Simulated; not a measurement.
# C: energies, forces and stress near the listed structure

A set of self-consistent runs on C under random distortions, further strains and shifts, swapped elements, to map its energy surface near the listed cell.

Program: an electronic-structure code. Level of theory: DFT PBEsol, scalar-relativistic, plane waves, PAW. These are calculated values, not measurements.

2 further runs of the same task are left out: 1 for a broken database entry, 1 set aside as unsound or not needed.

## (1) The starting structure

The structure is orthorhombic, space group Fmmm (No. 69). The conventional cell has a = 2.456 Å, b = 4.254 Å, c = 6.696 Å, α = 90.00°, β = 90.00°, γ = 90.00°. C (site symmetry m2m) has 3 C at 1.42 Å as nearest neighbours.

As a file:

```
CELL_PARAMETERS angstrom
0.00000 2.12700 3.34800
1.22800 0.00000 3.34800
1.22800 2.12700 0.00000
ATOMIC_POSITIONS crystal
C 0.16667 0.83333 0.16667
C 0.83333 0.16667 0.83333
```

The structure comes from the Crystallography Open Database.

## (2) Substitution of an element, cell strained: C → Pb, first probe

Against the listed cell: Pb takes all sites of C, and lengths are scaled by 1.553 as a first guess of the size; strain xx, yy, zz, yz, xz, xy = -3.3, -3.3, -3.3, +0.0, +0.0, +0.0 %.

input.yaml reads:

```yaml
crystal:
  lattice:
    - [0.0, 3.1943252416, 5.0280211137]
    - [1.8442084611, 0.0, 5.0280211137]
    - [1.8442084611, 3.1943252416, 0.0]
  atoms:
    - { symbol: Pb, position: [0.16667, 0.83333, 0.16667] }
    - { symbol: Pb, position: [0.83333, 0.16667, 0.83333] }
basis:
  ecutwfc: 420
kpoints:
  mp_grid: { grid: [6, 6, 6] }
hamiltonian:
  xc: pbesol
scf:
  occupations: { method: gaussian, width: 0.1 }
output:
  forces: true
  stress: true
  eigenvalues: true
```

Standard output:

```text
Warning: RAYON_NUM_THREADS=1 ignored (pool sized by the plan → 1); use --threads N
Engine: dft, aarch64-unknown-linux-gnu
Pseudopotentials: kind: paw
Pseudopotential: Pb, paw, valence charge 14, recommended cutoff 420 eV (normal), Pb.paw
Functional definition: PBEsol
  exchange = pbesol_x
  correlation = pbesol_c
Crystal: 2 atoms, lattice volume = 59.240 Å³
Basis set: ecut = 420 eV, 1153 PW (Γ), exchange–correlation on 80×72×50 points (8 copies of the dense FFT grid, shifted against one another)
Bands: 18, of which v1, the nominal top of the filled ones, is band 14 counted from 1 (13 counted from 0)
Symmetry: 8 space group operations
Space group: Fmmm (ITA 69), of the structure as read, at distance tolerance 3.9e-5 Å
k-points: 46 of 216
Non-local potential: Pb, projectors of the file, l = 0: 2, l = 1: 2, l = 2: 2, l = 3: 2
PAW form: soft (Blöchl's): semilocal exchange-correlation on the pseudo side does not see the compensation charge
PAW frozen core: Pb, regenerated for the run's functional, and the local potential with it (the file was generated under x = pbe(κ = 0.804, μ = 0.2195149727645171), c = pbe(β = 0.06672455060314922))
PAW one-centre angular grid: Pb, 590 points (default); XC on 64 Gauss nodes
Initial density: superposition of atomic densities (neutral atoms: chi_scale 0, normalization atom), corrected by the library's trained network
Initial wavefunctions: pseudopotential atomic-orbital guess
Functional: x = pbesol(κ = 0.804, μ = 0.12345679012345678), c = pbesol(β = 0.046)
SCF iter   1: F=—  HF=-23494.260975 eV  |F-HF|=—  |Δ(HF+E_count)|=         —  Δρ=5.28e-3  dr2=1.76e-2  ethr=1.77e-3  ⟨swp⟩=11.9  Hψ=6937  notcnv=0
preconditioner: auto → none  [insulator: Δε(μ)=0.215 eV  Ē_g=20.584 eV  σ=0.100 eV  W_gap=0.69  n_scr=16 (ndim 8)  ℏωp=25.5 eV  f_vac=0.209  D(μ)=0.17/eV (n_scr^D=0)  ε∞_Penn≈2.5]
SCF iter   2: F=—  HF=-23494.281385 eV  |F-HF|=—  |Δ(HF+E_count)|=   2.04e-2  Δρ=2.67e-3  dr2=3.34e-3  ethr=6.30e-5  ⟨swp⟩=3.9  Hψ=2012  notcnv=0
SCF iter   3: F=—  HF=-23494.288280 eV  |F-HF|=—  |Δ(HF+E_count)|=   6.90e-3  Δρ=8.78e-4  dr2=4.11e-4  ethr=1.19e-5  ⟨swp⟩=4.0  Hψ=1847  notcnv=0
SCF iter   4: F=—  HF=-23494.288357 eV  |F-HF|=—  |Δ(HF+E_count)|=   7.69e-5  Δρ=1.25e-4  dr2=5.20e-6  ethr=1.47e-6  ⟨swp⟩=3.6  Hψ=1700  notcnv=0
SCF iter   5: F=—  HF=-23494.288371 eV  |F-HF|=—  |Δ(HF+E_count)|=   1.48e-5  Δρ=1.62e-5  dr2=1.25e-7  ethr=1.86e-8  ⟨swp⟩=5.8  Hψ=2249  notcnv=0
SCF iter   6: F=-23494.288372 eV  HF=-23494.288372 eV  |F-HF|=9.16e-9  |Δ(HF+E_count)|=   4.08e-7  Δρ=4.33e-6  dr2=1.47e-8  ethr=3.57e-10  ⟨swp⟩=28.9  Hψ=9133  notcnv=0
SCF 1 converged in 6 iterations: F = -23494.288372 eV  dr2 = 1.47e-8
SCF converged after 6 iterations
Free energy (F): -23494.288372 eV
Harris-Foulkes:  -23494.288372 eV  (|F-HF|=9.16e-9)
Internal energy: -23494.287558 eV  (E = F + TS)
E sigma→0 (E₀):  -23494.287965 eV
Entropy (-TS):   -0.000814 eV (-0.407 meV/atom)
Fermi energy:    11.948339 eV
--- Per-component energies (eV) ---
  E_band       = -128.798423
  E_kinetic    = 627.955619
  E_local      = -3459.565731  (includes V_loc(G=0)·N_el)
  E_nonlocal   = 711.574958
  E_hartree    = 1483.614174
  E_xc         = -449.510423
  E_vxc        = -280.505430  (∫ρ·V_xc dr)
  E_paw        = -20526.877413  (= ΣΔE_a)
  E_vpaw       = -695.488399  (= ΣTr[D̂ρ^β])
  E_aug_tail   = 0.000098  (compensation charges beyond the density's cutoff)
  E_ewald      = -1881.603072
  E_core_change = 0.124233  (= ΣΔE_core)
  E_smearing   = -0.000814  (= −TS)
  E_closure    = -0.000000  (closes the sum)
  Σ components = -23494.288372   (vs F -23494.288372, Δ=0.00e0)
--- Forces (eV/Å), atoms counted from 1 ---
  atom   1  Pb     0.00000000    -0.05849562     0.00000000
  atom   2  Pb     0.00000000     0.05849562     0.00000000
  max |Σ_I F_I| component: 6.94e-18 eV/Å
--- Stress (GPa, compression-positive) ---
      182.755872       0.000000       0.000000
        0.000000     182.679774       0.000000
        0.000000       0.000000      -0.923190
  P = ⅓ Tr σ = 121.5042 GPa (1215.042 kbar)
--- Band table (eV; the first three rows and the last of 46) ---
  k-point 0: bands = ["-10.8395", "-9.7713", "-9.7701", "-9.1638", "-9.1606", "-8.3560", "-8.3546", "-6.5631", "-6.5622", "-6.1369", "-4.0809", "6.5653", "12.6572", "12.9158", "12.9703", "14.7917", "16.3473", "18.0275"]
  k-point 1: bands = ["-10.8996", "-10.3811", "-10.2158", "-9.2388", "-9.0801", "-7.6614", "-7.5427", "-6.7312", "-6.4656", "-6.1583", "-3.7154", "7.0994", "8.8723", "11.3000", "13.1939", "15.2198", "17.2997", "18.0701"]
  k-point 2: bands = ["-11.3853", "-11.0454", "-10.2269", "-9.3795", "-8.8857", "-7.0824", "-6.9726", "-6.4295", "-6.2858", "-6.0607", "-2.3737", "4.2519", "8.4847", "9.1401", "14.0716", "14.3069", "15.0855", "18.3214"]
  k-point 45: bands = ["-10.8395", "-9.7713", "-9.7701", "-9.1629", "-9.1610", "-8.3559", "-8.3547", "-6.5626", "-6.5624", "-6.1380", "-4.0090", "5.6387", "12.8846", "12.9443", "14.7355", "16.2600", "16.5034", "17.9536"]
```

Wall time 3.8 s (1 thread of an Arm CPU, shared host); peak memory 0.33 GiB.

## (3) One element swapped, cell strained: C → Pb

Edit input.yaml of step 2 so:

```diff
@@ -11,3 +11,3 @@
 kpoints:
-  mp_grid: { grid: [6, 6, 6] }
+  mp_grid: { grid: [14, 14, 14] }
 hamiltonian:
```

Standard output:

```text
Warning: RAYON_NUM_THREADS=1 ignored (pool sized by the plan → 1); use --threads N
[... 6 set-up lines as earlier in the session ...]
Crystal: 2 atoms, lattice volume = 59.240 Å³
Basis set: ecut = 420 eV, 1153 PW (Γ), exchange–correlation on 80×72×50 points (8 copies of the dense FFT grid, shifted against one another)
Bands: 18, of which v1, the nominal top of the filled ones, is band 14 counted from 1 (13 counted from 0)
[... 2 set-up lines as earlier in the session ...]
k-points: 428 of 2744
[... 7 set-up lines as earlier in the session ...]
SCF iter   1: F=—  HF=-23494.251346 eV  |F-HF|=—  |Δ(HF+E_count)|=         —  Δρ=5.06e-3  dr2=1.92e-2  ethr=1.77e-3  ⟨swp⟩=13.0  Hψ=67205  notcnv=0  defer=6
preconditioner: auto → none  [metal: Δε(μ)=0.028 eV  Ē_g=20.583 eV  σ=0.100 eV  W_gap=0.15  n_scr=16 (ndim 8)  ℏωp=25.5 eV  f_vac=0.209  D(μ)=0.25/eV (n_scr^D=0)  sad-step TF]
SCF iter   2: F=—  HF=-23494.267293 eV  |F-HF|=—  |Δ(HF+E_count)|=   1.59e-2  Δρ=3.49e-3  dr2=1.34e-2  ethr=6.84e-5  ⟨swp⟩=4.0  Hψ=18608  notcnv=0  defer=15
SCF iter   3: F=—  HF=-23494.272890 eV  |F-HF|=—  |Δ(HF+E_count)|=   5.60e-3  Δρ=1.10e-3  dr2=9.97e-4  ethr=4.80e-5  ⟨swp⟩=3.1  Hψ=13704  notcnv=0  defer=5
SCF iter   4: F=—  HF=-23494.273078 eV  |F-HF|=—  |Δ(HF+E_count)|=   1.88e-4  Δρ=2.45e-4  dr2=6.54e-5  ethr=3.56e-6  ⟨swp⟩=4.0  Hψ=14497  notcnv=0  defer=2
SCF iter   5: F=—  HF=-23494.273266 eV  |F-HF|=—  |Δ(HF+E_count)|=   1.89e-4  Δρ=6.73e-5  dr2=4.98e-6  ethr=2.34e-7  ⟨swp⟩=5.3  Hψ=18261  notcnv=0  defer=2
SCF iter   6: F=—  HF=-23494.273280 eV  |F-HF|=—  |Δ(HF+E_count)|=   1.34e-5  Δρ=1.53e-5  dr2=2.68e-7  ethr=1.78e-8  ⟨swp⟩=5.4  Hψ=18958  notcnv=1  defer=2
SCF iter   7: F=-23494.273281 eV  HF=-23494.273281 eV  |F-HF|=2.61e-9  |Δ(HF+E_count)|=   1.23e-6  Δρ=4.27e-6  dr2=1.53e-8  ethr=1.00e-12  ⟨swp⟩=12.8  Hψ=127441  notcnv=1
SCF 1 converged in 7 iterations: F = -23494.273281 eV  dr2 = 1.53e-8
SCF converged after 7 iterations
Free energy (F): -23494.273281 eV
Harris-Foulkes:  -23494.273281 eV  (|F-HF|=2.61e-9)
Internal energy: -23494.271978 eV  (E = F + TS)
E sigma→0 (E₀):  -23494.272630 eV
Entropy (-TS):   -0.001303 eV (-0.652 meV/atom)
Fermi energy:    12.015148 eV
--- Per-component energies (eV) ---
  E_band       = -128.195319
  E_kinetic    = 627.978964
  E_local      = -3460.100686  (includes V_loc(G=0)·N_el)
  E_nonlocal   = 711.559942
  E_hartree    = 1483.980553
  E_xc         = -449.698641
  E_vxc        = -280.718435  (∫ρ·V_xc dr)
  E_paw        = -20526.513368  (= ΣΔE_a)
  E_vpaw       = -694.871454  (= ΣTr[D̂ρ^β])
  E_aug_tail   = 0.000098  (compensation charges beyond the density's cutoff)
  E_ewald      = -1881.603072
  E_core_change = 0.124233  (= ΣΔE_core)
  E_smearing   = -0.001303  (= −TS)
  E_closure    = -0.000000  (closes the sum)
  Σ components = -23494.273281   (vs F -23494.273281, Δ=0.00e0)
--- Forces (eV/Å), atoms counted from 1 ---
  atom   1  Pb     0.00000000    -0.06136747     0.00000000
  atom   2  Pb     0.00000000     0.06136747     0.00000000
  max |Σ_I F_I| component: 1.39e-17 eV/Å
--- Stress (GPa, compression-positive) ---
      183.619366       0.000000       0.000000
        0.000000     183.705936       0.000000
        0.000000       0.000000      -1.013993
  P = ⅓ Tr σ = 122.1038 GPa (1221.038 kbar)
--- Band table (eV; the first three rows and the last of 428) ---
  k-point 0: bands = ["-10.8152", "-9.7420", "-9.7408", "-9.1441", "-9.1408", "-8.3258", "-8.3243", "-6.5424", "-6.5415", "-6.1206", "-4.0697", "6.5692", "12.6443", "12.9350", "12.9898", "14.8066", "16.3668", "18.0474"]
  k-point 1: bands = ["-10.8141", "-9.9050", "-9.8803", "-9.1574", "-9.1273", "-8.1477", "-8.1224", "-6.5754", "-6.5221", "-6.1267", "-4.0059", "6.6703", "11.6278", "12.5547", "12.7440", "15.6455", "16.3183", "18.5217"]
  k-point 2: bands = ["-10.8427", "-10.2357", "-10.1253", "-9.2004", "-9.0815", "-7.7693", "-7.6797", "-6.6688", "-6.4682", "-6.1389", "-3.8050", "6.9652", "9.5862", "11.6594", "13.0402", "15.3785", "17.5913", "17.7628"]
  k-point 427: bands = ["-10.8151", "-9.7420", "-9.7408", "-9.1431", "-9.1411", "-8.3257", "-8.3244", "-6.5420", "-6.5416", "-6.1217", "-3.9975", "5.6387", "12.9034", "12.9637", "14.7501", "16.2781", "16.4949", "17.9728"]
```

It took 39 s on 1 thread of an Arm CPU, shared host; peak memory 0.6 GiB.

## (4) A distortion of lower symmetry

The change: strain xx, yy, zz, yz, xz, xy = -2.0, +1.0, -0.7, -1.1, +2.0, -0.3 %; atoms moved by 0.03 Å root mean square, at most 0.03 Å.

input.yaml reads:

```yaml
crystal:
  lattice:
    - [0.06008979, 2.11058571, 3.30123552]
    - [1.27068244, -0.04226756, 3.3501284]
    - [1.19685223, 2.14492039, 0.00022712]
  atoms:
    - { symbol: C, position: [0.1705063955, 0.8219786702, 0.165602763] }
    - { symbol: C, position: [0.8294936045, 0.1780213298, 0.834397237] }
basis:
  ecutwfc: 420
kpoints:
  mp_grid: { grid: [14, 14, 14] }
hamiltonian:
  xc: pbesol
scf:
  occupations: { method: gaussian, width: 0.02 }
output:
  forces: true
  stress: true
  eigenvalues: true
```

Standard output:

```text
Warning: RAYON_NUM_THREADS=1 ignored (pool sized by the plan → 1); use --threads N
[... 2 set-up lines as earlier in the session ...]
Pseudopotential: C, paw, valence charge 4, recommended cutoff 420 eV (normal), C.paw
[... 3 set-up lines as earlier in the session ...]
Crystal: 2 atoms, lattice volume = 17.195 Å³
Basis set: ecut = 420 eV, 323 PW (Γ), exchange–correlation on 54×48×36 points (8 copies of the dense FFT grid, shifted against one another)
Bands: 8, of which v1, the nominal top of the filled ones, is band 4 counted from 1 (3 counted from 0)
Symmetry: 2 space group operations
Space group: P-1 (ITA 2), of the structure as read, at distance tolerance 2.6e-5 Å
k-points: 1376 of 2744
Non-local potential: C, projectors of the file, l = 0: 2, l = 1: 2, l = 2: 1
[... 1 set-up line as earlier in the session ...]
PAW frozen core: C, regenerated for the run's functional, and the local potential with it (the file was generated under x = pbe(κ = 0.804, μ = 0.2195149727645171), c = pbe(β = 0.06672455060314922))
PAW one-centre angular grid: C, 110 points (default); XC on 64 Gauss nodes
[... 3 set-up lines as earlier in the session ...]
SCF iter   1: F=—  HF=-493.283457 eV  |F-HF|=—  |Δ(HF+E_count)|=         —  Δρ=3.65e-3  dr2=1.65e-3  ethr=1.77e-3  ⟨swp⟩=5.0  Hψ=73551  notcnv=0
preconditioner: auto → none  [insulator: Δε(μ)=0.356 eV  Ē_g=18.526 eV  σ=0.020 eV  W_gap=1.00  n_scr=2 (ndim 8)  ℏωp=25.3 eV  f_vac=0.004  D(μ)=0.00/eV (n_scr^D=0)  ε∞_Penn≈2.9]
SCF iter   2: F=—  HF=-493.283718 eV  |F-HF|=—  |Δ(HF+E_count)|=   2.60e-4  Δρ=1.49e-3  dr2=2.28e-4  ethr=2.07e-5  ⟨swp⟩=3.0  Hψ=32820  notcnv=0
SCF iter   3: F=—  HF=-493.283812 eV  |F-HF|=—  |Δ(HF+E_count)|=   9.40e-5  Δρ=2.24e-4  dr2=6.15e-6  ethr=2.85e-6  ⟨swp⟩=2.7  Hψ=20476  notcnv=0
SCF iter   4: F=—  HF=-493.283819 eV  |F-HF|=—  |Δ(HF+E_count)|=   7.12e-6  Δρ=3.70e-5  dr2=1.90e-7  ethr=7.68e-8  ⟨swp⟩=2.8  Hψ=16083  notcnv=0
iter 5 did not close the SCF: its close was put off for the readings that it lacked (scf_convergence_deferred on its scf_iter line)
SCF iter   5: F=-493.283819 eV  HF=-493.283819 eV  |F-HF|=5.54e-10  |Δ(HF+E_count)|=   2.85e-7  Δρ=2.66e-6  dr2=6.04e-10  ethr=2.38e-9  ⟨swp⟩=2.0  Hψ=16278  notcnv=0
SCF iter   6: F=-493.283819 eV  HF=-493.283819 eV  |F-HF|=1.63e-11  |Δ(HF+E_count)|=  5.41e-10  Δρ=6.56e-7  dr2=4.06e-11  ethr=7.55e-12  ⟨swp⟩=1.4  Hψ=34165  notcnv=0
SCF 1 converged in 6 iterations: F = -493.283819 eV  dr2 = 4.06e-11
SCF converged after 6 iterations
Free energy (F): -493.283819 eV
Harris-Foulkes:  -493.283819 eV  (|F-HF|=1.63e-11)
Internal energy: -493.283819 eV  (E = F + TS)
E sigma→0 (E₀):  -493.283819 eV
Fermi energy:    7.171907 eV
--- Per-component energies (eV) ---
  E_band       = -15.921621
  E_kinetic    = 182.832686
  E_local      = -302.932507  (includes V_loc(G=0)·N_el)
  E_nonlocal   = 55.172396
  E_hartree    = 90.898104
  E_xc         = -95.527820
  E_vxc        = -118.751723  (∫ρ·V_xc dr)
  E_paw        = -191.073589  (= ΣΔE_a)
  E_vpaw       = -14.038623  (= ΣTr[D̂ρ^β])
  E_aug_tail   = 0.000018  (compensation charges beyond the density's cutoff)
  E_ewald      = -232.695307
  E_core_change = 0.042201  (= ΣΔE_core)
  E_smearing   = -0.000000  (= −TS)
  E_closure    = 0.000000  (closes the sum)
  Σ components = -493.283819   (vs F -493.283819, Δ=0.00e0)
--- Forces (eV/Å), atoms counted from 1 ---
  atom   1  C      1.85293120    -1.14157650     0.87220334
  atom   2  C     -1.85293120     1.14157650    -0.87220334
  max |Σ_I F_I| component: 0.00e0 eV/Å
--- Stress (GPa, compression-positive) ---
       24.802179      -1.783270      -0.778693
       -1.783270      -7.074056       0.582717
       -0.778693       0.582717       1.716031
  P = ⅓ Tr σ = 6.4814 GPa (64.814 kbar)
--- Band table (eV; the first three rows and the last of 1376) ---
  k-point 0: bands = ["-12.6268", "0.5163", "3.7686", "4.7800", "11.1765", "14.7758", "16.5511", "18.9821"]
  k-point 1: bands = ["-12.4958", "0.6211", "3.4702", "4.3267", "11.4019", "14.9709", "16.8971", "18.5340"]
  k-point 2: bands = ["-12.1041", "0.9381", "2.5793", "3.2798", "12.0690", "15.1682", "17.3001", "18.0745"]
  k-point 1375: bands = ["-6.9528", "-6.0490", "0.4242", "4.9576", "9.0377", "14.1406", "20.0094", "20.5079"]
```

It took 13 s on 1 thread of an Arm CPU, shared host; peak memory 0.48 GiB.

Sizes of the forces (eV/Å): C1 2.34, C2 2.34.

## (5) A change within a subgroup

Against the listed cell: strain xx, yy, zz, yz, xz, xy = +0.0, +4.7, +7.2, +0.0, -0.3, +0.0 %; atoms moved by 0.10 Å root mean square, at most 0.10 Å.

input.yaml reads:

```yaml
crystal:
  lattice:
    - [-0.00917352, 2.22756456, 3.58868772]
    - [1.21831072, 0.0, 3.585323]
    - [1.22748424, 2.22756456, -0.00336472]
  atoms:
    - { symbol: C, position: [0.1431627127, 0.8568372873, 0.1431627127] }
    - { symbol: C, position: [0.8568372873, 0.1431627127, 0.8568372873] }
basis:
  ecutwfc: 420
kpoints:
  mp_grid: { grid: [14, 14, 14] }
hamiltonian:
  xc: pbesol
scf:
  occupations: { method: gaussian, width: 0.02 }
output:
  forces: true
  stress: true
  eigenvalues: true
  populations: true
```

Standard output:

```text
Warning: RAYON_NUM_THREADS=1 ignored (pool sized by the plan → 1); use --threads N
[... 6 set-up lines as earlier in the session ...]
Crystal: 2 atoms, lattice volume = 19.625 Å³
Basis set: ecut = 420 eV, 377 PW (Γ), exchange–correlation on 60×54×36 points (8 copies of the dense FFT grid, shifted against one another)
Bands: 8, of which v1, the nominal top of the filled ones, is band 4 counted from 1 (3 counted from 0)
Symmetry: 4 space group operations
Space group: C2/m (ITA 12), of the structure as read, at distance tolerance 2.7e-5 Å
k-points: 744 of 2744
[... 7 set-up lines as earlier in the session ...]
SCF iter   1: F=—  HF=-492.251189 eV  |F-HF|=—  |Δ(HF+E_count)|=         —  Δρ=6.42e-3  dr2=6.20e-3  ethr=1.77e-3  ⟨swp⟩=4.8  Hψ=39962  notcnv=0
preconditioner: auto → LDOS  [metal: Δε(μ)=0.006 eV  Ē_g=17.381 eV  σ=0.020 eV  W_gap=0.16  n_scr=2 (ndim 8)  ℏωp=23.7 eV  f_vac=0.055  D(μ)=0.56/eV (n_scr^D=2)  β→1.0]
SCF iter   2: F=—  HF=-492.251293 eV  |F-HF|=—  |Δ(HF+E_count)|=   1.05e-4  Δρ=2.25e-3  dr2=7.57e-4  ethr=7.75e-5  ⟨swp⟩=2.7  Hψ=17451  notcnv=0  defer=9
preconditioner: auto → none  [metal: Δε(μ)=0.018 eV  Ē_g=17.396 eV  σ=0.020 eV  W_gap=0.47  n_scr=2 (ndim 8)  ℏωp=23.7 eV  f_vac=0.038  D(μ)=0.31/eV (n_scr^D=0)  β→0.5]
SCF iter   3: F=—  HF=-492.250985 eV  |F-HF|=—  |Δ(HF+E_count)|=   3.08e-4  Δρ=4.28e-4  dr2=1.41e-5  ethr=9.46e-6  ⟨swp⟩=2.6  Hψ=11012  notcnv=0  defer=9
SCF iter   4: F=—  HF=-492.251002 eV  |F-HF|=—  |Δ(HF+E_count)|=   1.62e-5  Δρ=7.02e-5  dr2=1.16e-6  ethr=1.77e-7  ⟨swp⟩=2.6  Hψ=8832  notcnv=0  defer=9
iter 5 did not close the SCF: its close was put off for the readings that it lacked (scf_convergence_deferred on its scf_iter line)
SCF iter   5: F=-492.251001 eV  HF=-492.251002 eV  |F-HF|=4.91e-9  |Δ(HF+E_count)|=   2.15e-7  Δρ=1.32e-5  dr2=2.92e-8  ethr=1.44e-8  ⟨swp⟩=2.9  Hψ=9066  notcnv=0  defer=9
SCF iter   6: F=-492.251002 eV  HF=-492.251002 eV  |F-HF|=1.04e-10  |Δ(HF+E_count)|=   1.16e-9  Δρ=2.60e-6  dr2=7.64e-10  ethr=3.65e-10  ⟨swp⟩=2.7  Hψ=21112  notcnv=0
SCF 1 converged in 6 iterations: F = -492.251002 eV  dr2 = 7.64e-10
SCF converged after 6 iterations
Free energy (F): -492.251002 eV
Harris-Foulkes:  -492.251002 eV  (|F-HF|=1.04e-10)
Internal energy: -492.250892 eV  (E = F + TS)
E sigma→0 (E₀):  -492.250947 eV
Entropy (-TS):   -0.000110 eV (-0.055 meV/atom)
Fermi energy:    5.442137 eV
--- Per-component energies (eV) ---
  E_band       = -25.244732
  E_kinetic    = 179.490055
  E_local      = -337.027129  (includes V_loc(G=0)·N_el)
  E_nonlocal   = 54.851562
  E_hartree    = 104.181406
  E_xc         = -94.345654
  E_vxc        = -117.193945  (∫ρ·V_xc dr)
  E_paw        = -190.825756  (= ΣΔE_a)
  E_vpaw       = -13.727762  (= ΣTr[D̂ρ^β])
  E_aug_tail   = 0.000017  (compensation charges beyond the density's cutoff)
  E_ewald      = -208.617593
  E_core_change = 0.042201  (= ΣΔE_core)
  E_smearing   = -0.000110  (= −TS)
  E_closure    = 0.000000  (closes the sum)
  Σ components = -492.251002   (vs F -492.251002, Δ=0.00e0)
--- Forces (eV/Å), atoms counted from 1 ---
  atom   1  C      0.00000000    10.43441656     0.00000000
  atom   2  C     -0.00000000   -10.43441656    -0.00000000
  max |Σ_I F_I| component: 0.00e0 eV/Å
--- Stress (GPa, compression-positive) ---
       -2.156264      -0.000000       0.023256
       -0.000000      -4.102579      -0.000000
        0.023256      -0.000000       0.065048
  P = ⅓ Tr σ = -2.0646 GPa (-20.646 kbar)
--- Band table (eV; the first three rows and the last of 744) ---
  k-point 0: bands = ["-13.3934", "-0.8329", "0.0640", "6.0292", "9.6035", "10.4989", "16.1872", "16.6946"]
  k-point 1: bands = ["-13.2721", "-0.7245", "-0.1192", "5.3706", "9.7824", "10.6758", "16.3503", "16.5988"]
  k-point 2: bands = ["-12.9100", "-0.6420", "-0.3944", "3.8633", "10.3121", "10.9651", "15.3878", "17.4017"]
  k-point 743: bands = ["-13.2109", "-2.2530", "0.0872", "6.0039", "10.4615", "14.7096", "16.0940", "16.6702"]
--- Löwdin populations: 2 sites ---
  site symbol       q [e]
     0      C      3.9639
     1      C      3.9639
  spilling = 0.009031 (of n_electrons = 8.000000)
```

It took 10 s on 1 thread of an Arm CPU, shared host; peak memory 0.38 GiB.

By site:

| atom | Löwdin electrons |
| --- | --- |
| C1 | 3.96 |
| C2 | 3.96 |

(Part 1 of 2 ends here.)
